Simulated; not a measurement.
**Hg: single points about a listed cell**

Aim: see how energy, forces, stress and gap of Hg answer to further strains and shifts, swapped elements, distortions that keep the symmetry. Nothing is relaxed unless a step says so.

Computed with an electronic-structure code (DFT PBEsol, scalar-relativistic, plane waves, PAW, unless a step's input says otherwise).

### Step 1. The structure to begin with

It takes space group I4/mmm (No. 139, tetragonal). The conventional cell has a = 4.139 Å, b = 4.139 Å, c = 3.605 Å, α = 90.00°, β = 90.00°, γ = 90.00°. Around Hg (site symmetry 4/mmm) lie 10 Hg at 3.44 to 3.60 Å.

As a file:

```cif
data_structure
_symmetry_space_group_name_H-M 'P 1'
_symmetry_Int_Tables_number 1
_cell_length_a 3.4374
_cell_length_b 3.4374
_cell_length_c 3.4374
_cell_angle_alpha 105.956
_cell_angle_beta 105.956
_cell_angle_gamma 116.756
_cell_volume 30.88
loop_
_atom_site_label
_atom_site_type_symbol
_atom_site_fract_x
_atom_site_fract_y
_atom_site_fract_z
_atom_site_occupancy
Hg1 Hg 0.00000 0.00000 0.00000 1
```

The structure comes from the Materials Project (structure only).

### Step 2. A distortion that keeps the symmetry

The change: strain xx, yy, zz, yz, xz, xy = +6.4, +6.4, +0.4, +0.0, +0.0, +0.0 %.

The input, input.yaml:

```yaml
crystal:
  lattice:
    - [-2.2015759654, 2.2015759654, 1.8089623998]
    - [2.2015759654, -2.2015759654, 1.8089623998]
    - [2.2015759654, 2.2015759654, -1.8089623998]
  atoms:
    - { symbol: Hg, position: [0.0, 0.0, 0.0] }
basis:
  ecutwfc: 420
kpoints:
  mp_grid: { grid: [16, 16, 16] }
hamiltonian:
  xc: pbesol
scf:
  occupations: { method: gaussian, width: 0.1 }
output:
  forces: true
  stress: true
  eigenvalues: true
```

Launch:

```
$ dft run input.yaml --threads 1 --pin off --max-ram 1331MiB --backend cpu --events-out ev --progress --plain --runs-dir out
```

Output, shortened:

```text
Warning: RAYON_NUM_THREADS=1 ignored (pool sized by the plan → 1); use --threads N
[...]
Pseudopotentials: kind: paw
Pseudopotential: Hg, paw, valence charge 20, recommended cutoff 420 eV (normal), Hg.paw
Functional definition: PBEsol
[...]
Crystal: 1 atoms, lattice volume = 35.072 Å³
Basis set: ecut = 420 eV, 663 PW (Γ), exchange–correlation on 50×50×50 points (8 copies of the dense FFT grid, shifted against one another)
Bands: 14, of which v1, the nominal top of the filled ones, is band 10 counted from 1 (9 counted from 0)
Symmetry: 16 space group operations
Space group: I4/mmm (ITA 139), of the structure as read, at distance tolerance 3.3e-5 Å
k-points: 349 of 4096
[...]
SCF iter   1: F=—  HF=-13667.815653 eV  |F-HF|=—  |Δ(HF+E_count)|=         —  Δρ=1.76e-3  dr2=7.14e-4  ethr=1.77e-3  ⟨swp⟩=5.6  Hψ=25311  notcnv=0
[...]
SCF iter   6: F=-13667.815878 eV  HF=-13667.815878 eV  |F-HF|=7.11e-10  |Δ(HF+E_count)|=   3.52e-8  Δρ=2.74e-6  dr2=4.10e-9  ethr=4.30e-10  ⟨swp⟩=2.0  Hψ=17834  notcnv=0
[...]
SCF converged after 6 iterations
Free energy (F): -13667.815878 eV
[...]
E sigma→0 (E₀):  -13667.815551 eV
Entropy (-TS):   -0.000655 eV (-0.655 meV/atom)
Fermi energy:    8.112700 eV
[...]
--- Forces (eV/Å), atoms counted from 1 ---
  atom   1  Hg     0.00000000     0.00000000     0.00000000
[...]
--- Stress (GPa, compression-positive) ---
       -2.724569       0.000000       0.000000
        0.000000      -2.724569      -0.000000
        0.000000       0.000000      -2.633431
  P = ⅓ Tr σ = -2.6942 GPa (-26.942 kbar)
--- Band table (eV; the first three rows and the last of 349) ---
  k-point 0: bands = ["-105.8673", "-54.2575", "-54.2575", "-54.2556", "1.7732", "1.9637", "2.2471", "2.2471", "2.2800", "2.5861", "18.4044", "18.4044", "21.3292", "21.7516"]
[...]
```

Run time: 8.9 s. Hardware: 1 thread of an Arm CPU, shared host; peak memory 0.4 GiB.

### Step 3. A change within the space group

Against the listed cell: strain xx, yy, zz, yz, xz, xy = +1.3, +1.3, -1.7, +0.0, +0.0, +0.0 %.

The input, input.yaml:

```yaml
crystal:
  lattice:
    - [-2.0975530947, 2.0975530947, 1.7724486527]
    - [2.0975530947, -2.0975530947, 1.7724486527]
    - [2.0975530947, 2.0975530947, -1.7724486527]
  atoms:
    - { symbol: Hg, position: [0.0, 0.0, 0.0] }
basis:
  ecutwfc: 420
kpoints:
  mp_grid: { grid: [14, 14, 14] }
hamiltonian:
  xc: pbesol
scf:
  occupations: { method: gaussian, width: 0.1 }
output:
  forces: true
  stress: true
  eigenvalues: true
  populations: true
```

Launch:

```
$ dft run input.yaml --threads 1 --pin off --max-ram 1331MiB --backend cpu --events-out ev --progress --plain --runs-dir out
```

Output, shortened:

```text
Warning: RAYON_NUM_THREADS=1 ignored (pool sized by the plan → 1); use --threads N
[...]
[... 3 set-up lines as earlier in the session ...]
[...]
Crystal: 1 atoms, lattice volume = 31.193 Å³
Basis set: ecut = 420 eV, 601 PW (Γ), exchange–correlation on 48×48×48 points (8 copies of the dense FFT grid, shifted against one another)
Bands: 14, of which v1, the nominal top of the filled ones, is band 10 counted from 1 (9 counted from 0)
[... 1 set-up line as earlier in the session ...]
Space group: I4/mmm (ITA 139), of the structure as read, at distance tolerance 3.1e-5 Å
k-points: 244 of 2744
[...]
SCF iter   1: F=—  HF=-13667.888154 eV  |F-HF|=—  |Δ(HF+E_count)|=         —  Δρ=2.27e-3  dr2=1.44e-3  ethr=1.77e-3  ⟨swp⟩=5.4  Hψ=17582  notcnv=0
[...]
SCF iter   6: F=-13667.888016 eV  HF=-13667.888016 eV  |F-HF|=6.93e-10  |Δ(HF+E_count)|=   1.33e-8  Δρ=3.63e-6  dr2=4.26e-9  ethr=5.00e-10  ⟨swp⟩=4.1  Hψ=10953  notcnv=0
[...]
SCF converged after 6 iterations
Free energy (F): -13667.888016 eV
[...]
E sigma→0 (E₀):  -13667.887604 eV
Entropy (-TS):   -0.000823 eV (-0.823 meV/atom)
Fermi energy:    9.678070 eV
[...]
--- Forces (eV/Å), atoms counted from 1 ---
  atom   1  Hg     0.00000000     0.00000000     0.00000000
[...]
--- Stress (GPa, compression-positive) ---
       -3.172171       0.000000       0.000000
        0.000000      -3.172171      -0.000000
        0.000000       0.000000      -2.994191
  P = ⅓ Tr σ = -3.1128 GPa (-31.128 kbar)
--- Band table (eV; the first three rows and the last of 244) ---
  k-point 0: bands = ["-104.4027", "-52.7880", "-52.7880", "-52.7875", "2.7296", "3.3510", "3.6601", "3.6601", "3.7852", "4.1279", "21.0669", "21.0669", "24.1051", "24.3148"]
[...]
--- Löwdin populations: 1 site ---
  site symbol       q [e]
     0     Hg     19.8690
  spilling = 0.006548 (of n_electrons = 20.000000)
```

Wall time 6 s (1 thread of an Arm CPU, shared host); peak memory 0.34 GiB.

Per atom:

```
atom  Löwdin electrons
 Hg1             19.87
```

### Step 4. A distortion that keeps the symmetry

The change: strain xx, yy, zz, yz, xz, xy = +2.2, +2.2, -3.8, +0.0, +0.0, +0.0 %.

The input, input.yaml:

```yaml
crystal:
  lattice:
    - [-2.1148557449, 2.1148557449, 1.7334477896]
    - [2.1148557449, -2.1148557449, 1.7334477896]
    - [2.1148557449, 2.1148557449, -1.7334477896]
  atoms:
    - { symbol: Hg, position: [0.0, 0.0, 0.0] }
basis:
  ecutwfc: 420
kpoints:
  mp_grid: { grid: [16, 16, 16] }
hamiltonian:
  xc: pbesol
scf:
  occupations: { method: gaussian, width: 0.1 }
output:
  forces: true
  stress: true
  eigenvalues: true
```

Launch:

```
$ dft run input.yaml --threads 1 --pin off --max-ram 1331MiB --backend cpu --events-out ev --progress --plain --runs-dir out
```

Output, shortened:

```text
Warning: RAYON_NUM_THREADS=1 ignored (pool sized by the plan → 1); use --threads N
[...]
[... 3 set-up lines as earlier in the session ...]
[...]
Crystal: 1 atoms, lattice volume = 31.012 Å³
Basis set: ecut = 420 eV, 585 PW (Γ), exchange–correlation on 48×48×48 points (8 copies of the dense FFT grid, shifted against one another)
Bands: 14, of which v1, the nominal top of the filled ones, is band 10 counted from 1 (9 counted from 0)
[... 2 set-up lines as earlier in the session ...]
k-points: 349 of 4096
[...]
SCF iter   1: F=—  HF=-13667.890729 eV  |F-HF|=—  |Δ(HF+E_count)|=         —  Δρ=2.35e-3  dr2=1.54e-3  ethr=1.77e-3  ⟨swp⟩=5.4  Hψ=25185  notcnv=0
[...]
SCF iter   6: F=-13667.890568 eV  HF=-13667.890568 eV  |F-HF|=1.18e-9  |Δ(HF+E_count)|=   1.77e-8  Δρ=3.81e-6  dr2=4.72e-9  ethr=5.00e-10  ⟨swp⟩=4.1  Hψ=15642  notcnv=0
[...]
SCF converged after 6 iterations
Free energy (F): -13667.890568 eV
[...]
E sigma→0 (E₀):  -13667.890225 eV
Entropy (-TS):   -0.000687 eV (-0.687 meV/atom)
Fermi energy:    9.788806 eV
[...]
--- Forces (eV/Å), atoms counted from 1 ---
  atom   1  Hg     0.00000000     0.00000000     0.00000000
[...]
--- Stress (GPa, compression-positive) ---
       -3.219533       0.000000       0.000000
        0.000000      -3.219533       0.000000
        0.000000      -0.000000      -2.937605
  P = ⅓ Tr σ = -3.1256 GPa (-31.256 kbar)
--- Band table (eV; the first three rows and the last of 349) ---
  k-point 0: bands = ["-104.3299", "-52.7148", "-52.7148", "-52.7138", "2.7687", "3.3963", "3.7722", "3.7722", "3.7953", "4.2148", "20.8524", "20.8524", "24.6132", "24.6176"]
[...]
```

It took 6.6 s on 1 thread of an Arm CPU, shared host; peak memory 0.39 GiB.

### Step 5. Substitution of an element, cell strained: Hg → Cd, first probe

What differs from the listed cell: Cd takes all sites of Hg, and lengths are scaled by 1.055 as a first guess of the size; strain xx, yy, zz, yz, xz, xy = -3.8, -3.8, -3.8, +0.0, +0.0, +0.0 %.

The input, input.yaml:

```yaml
crystal:
  lattice:
    - [-2.1001074746, 2.1001074746, 1.8287407067]
    - [2.1001074746, -2.1001074746, 1.8287407067]
    - [2.1001074746, 2.1001074746, -1.8287407067]
  atoms:
    - { symbol: Cd, position: [0.0, 0.0, 0.0] }
basis:
  ecutwfc: 420
kpoints:
  mp_grid: { grid: [6, 6, 6] }
hamiltonian:
  xc: pbesol
scf:
  occupations: { method: gaussian, width: 0.1 }
output:
  forces: true
  stress: true
  eigenvalues: true
```

Launch:

```
$ dft run input.yaml --threads 1 --pin off --max-ram 1331MiB --backend cpu --events-out ev --progress --plain --runs-dir out
```

Output, shortened:

```text
[...]
SCF converged after 6 iterations
Free energy (F): -8183.652664 eV
[...]
E sigma→0 (E₀):  -8183.652242 eV
Entropy (-TS):   -0.000845 eV (-0.845 meV/atom)
Fermi energy:    8.115878 eV
[...]
--- Forces (eV/Å), atoms counted from 1 ---
  atom   1  Cd     0.00000000     0.00000000    -0.00000000
[...]
--- Stress (GPa, compression-positive) ---
       -5.967590       0.000000      -0.000000
        0.000000      -5.967590       0.000000
        0.000000      -0.000000      -4.882429
  P = ⅓ Tr σ = -5.6059 GPa (-56.059 kbar)
--- Band table (eV; the first three rows and the last of 30) ---
  k-point 0: bands = ["-94.0076", "-55.0913", "-55.0913", "-55.0881", "-0.1885", "-0.0515", "-0.0515", "0.0709", "0.2138", "1.8800", "18.9064", "18.9064", "20.8531", "21.9412"]
[...]
```

Wall time 0.89 s (1 thread of an Arm CPU, shared host); peak memory 0.26 GiB.

### Step 6. Substitution of an element, cell strained: Hg → Cd

Edit input.yaml of step 5 so:

```diff
@@ -10,3 +10,3 @@
 kpoints:
-  mp_grid: { grid: [6, 6, 6] }
+  mp_grid: { grid: [16, 16, 16] }
 hamiltonian:
```

Launch:

```
$ dft run input.yaml --threads 1 --pin off --max-ram 1331MiB --backend cpu --events-out ev --progress --plain --runs-dir out
```

Output, shortened:

```text
Warning: RAYON_NUM_THREADS=1 ignored (pool sized by the plan → 1); use --threads N
[...]
[... 1 set-up line as earlier in the session ...]
Pseudopotential: Cd, paw, valence charge 20, recommended cutoff 420 eV (normal), Cd.paw
[... 1 set-up line as earlier in the session ...]
[...]
Crystal: 1 atoms, lattice volume = 32.262 Å³
Basis set: ecut = 420 eV, 619 PW (Γ), exchange–correlation on 48×48×48 points (8 copies of the dense FFT grid, shifted against one another)
Bands: 14, of which v1, the nominal top of the filled ones, is band 10 counted from 1 (9 counted from 0)
[... 1 set-up line as earlier in the session ...]
Space group: I4/mmm (ITA 139), of the structure as read, at distance tolerance 3.2e-5 Å
k-points: 349 of 4096
[...]
SCF iter   1: F=—  HF=-8183.647894 eV  |F-HF|=—  |Δ(HF+E_count)|=         —  Δρ=3.48e-3  dr2=2.90e-3  ethr=1.77e-3  ⟨swp⟩=5.7  Hψ=24878  notcnv=0
[...]
SCF iter   6: F=-8183.647110 eV  HF=-8183.647110 eV  |F-HF|=9.00e-10  |Δ(HF+E_count)|=  7.91e-11  Δρ=3.22e-6  dr2=3.16e-9  ethr=3.57e-10  ⟨swp⟩=2.9  Hψ=15681  notcnv=0
[...]
SCF converged after 6 iterations
Free energy (F): -8183.647110 eV
[...]
E sigma→0 (E₀):  -8183.646061 eV
Entropy (-TS):   -0.002099 eV (-2.099 meV/atom)
Fermi energy:    8.138507 eV
[...]
--- Forces (eV/Å), atoms counted from 1 ---
  atom   1  Cd     0.00000000     0.00000000    -0.00000000
[...]
--- Stress (GPa, compression-positive) ---
       -5.758760      -0.000000       0.000000
       -0.000000      -5.758760       0.000000
       -0.000000       0.000000      -5.983324
  P = ⅓ Tr σ = -5.8336 GPa (-58.336 kbar)
--- Band table (eV; the first three rows and the last of 349) ---
  k-point 0: bands = ["-94.0170", "-55.1007", "-55.1007", "-55.0982", "-0.1969", "-0.0608", "-0.0608", "0.0613", "0.2051", "1.8767", "18.9036", "18.9036", "20.8495", "21.9376"]
[...]
```

Run time: 7.3 s. Hardware: 1 thread of an Arm CPU, shared host; peak memory 0.39 GiB.

(Part 1 of 2 ends here.)
